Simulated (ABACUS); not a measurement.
## CaPb under changes of volume

One of the cells (29.433 Å³/atom); the others are scaled copies at fixed shape and fractional positions:

```
Pb Ca
1.0
     3.56664    0.00000    0.00000
     0.00000    3.56664    0.00000
     0.00000    0.00000    4.62751
Pb Ca
1 1
Direct
  0.50000 0.50000 0.50000
  0.00000 0.00000 0.00000
```

The cell comes from a database or a generator and needn't be the stable form of this composition.

| Quantity | Value |
| --- | --- |
| Program | ABACUS 3.10.1 |
| Functional | PBE |
| Potentials or basis | PseudoDojo NC SR 0.4.1 PBE standard |
| Cutoff | 925 eV |
| Density cutoff | 3701 eV |
| Basis | plane waves |
| k mesh | 8 × 8 × 6 |
| Occupations | fermi-dirac, width 0.05 eV |
| Spin | no spin polarisation |

```csv
volume (Å³/atom),energy over the lowest point (meV/atom),pressure (GPa)
27.667,25.12,3.5
28.256,13.98,2.5
28.844,6.30,1.7
29.433,?,?
30.022,0.00,0.1
30.610,0.78,-0.5
31.199,3.82,-1.1
```

What does the run at 29.433 Å³/atom give?

Energy over the lowest point 1.75 meV/atom; pressure 0.8 GPa.

Worked out: A Birch-Murnaghan fit of order 3 (a polynomial in V^(-2/3)) to the other rows has its minimum at 30.13 Å³/atom with B0 = V·E''(V) = 34 GPa and B' = 4.4 at fixed shape and positions, which overstates the stiffness. It gives 1.75 meV/atom at 29.433 Å³/atom, against the run's 1.75, and -dE/dV = 0.8 GPa, against 0.8.

Energies are extrapolated to zero smearing.

Cost: 7 timed runs behind this (PBE equation of state; inputs of 2 atoms) needed 8.2 to 16 s of wall time each (median 9.2 s), on 4 MPI ranks of AMD EPYC 9R14 (Zen 4). Launch command: `OMP_NUM_THREADS=1 mpirun -np 4 abacus > log`. The hosts were shared with other jobs, which can slow a run.
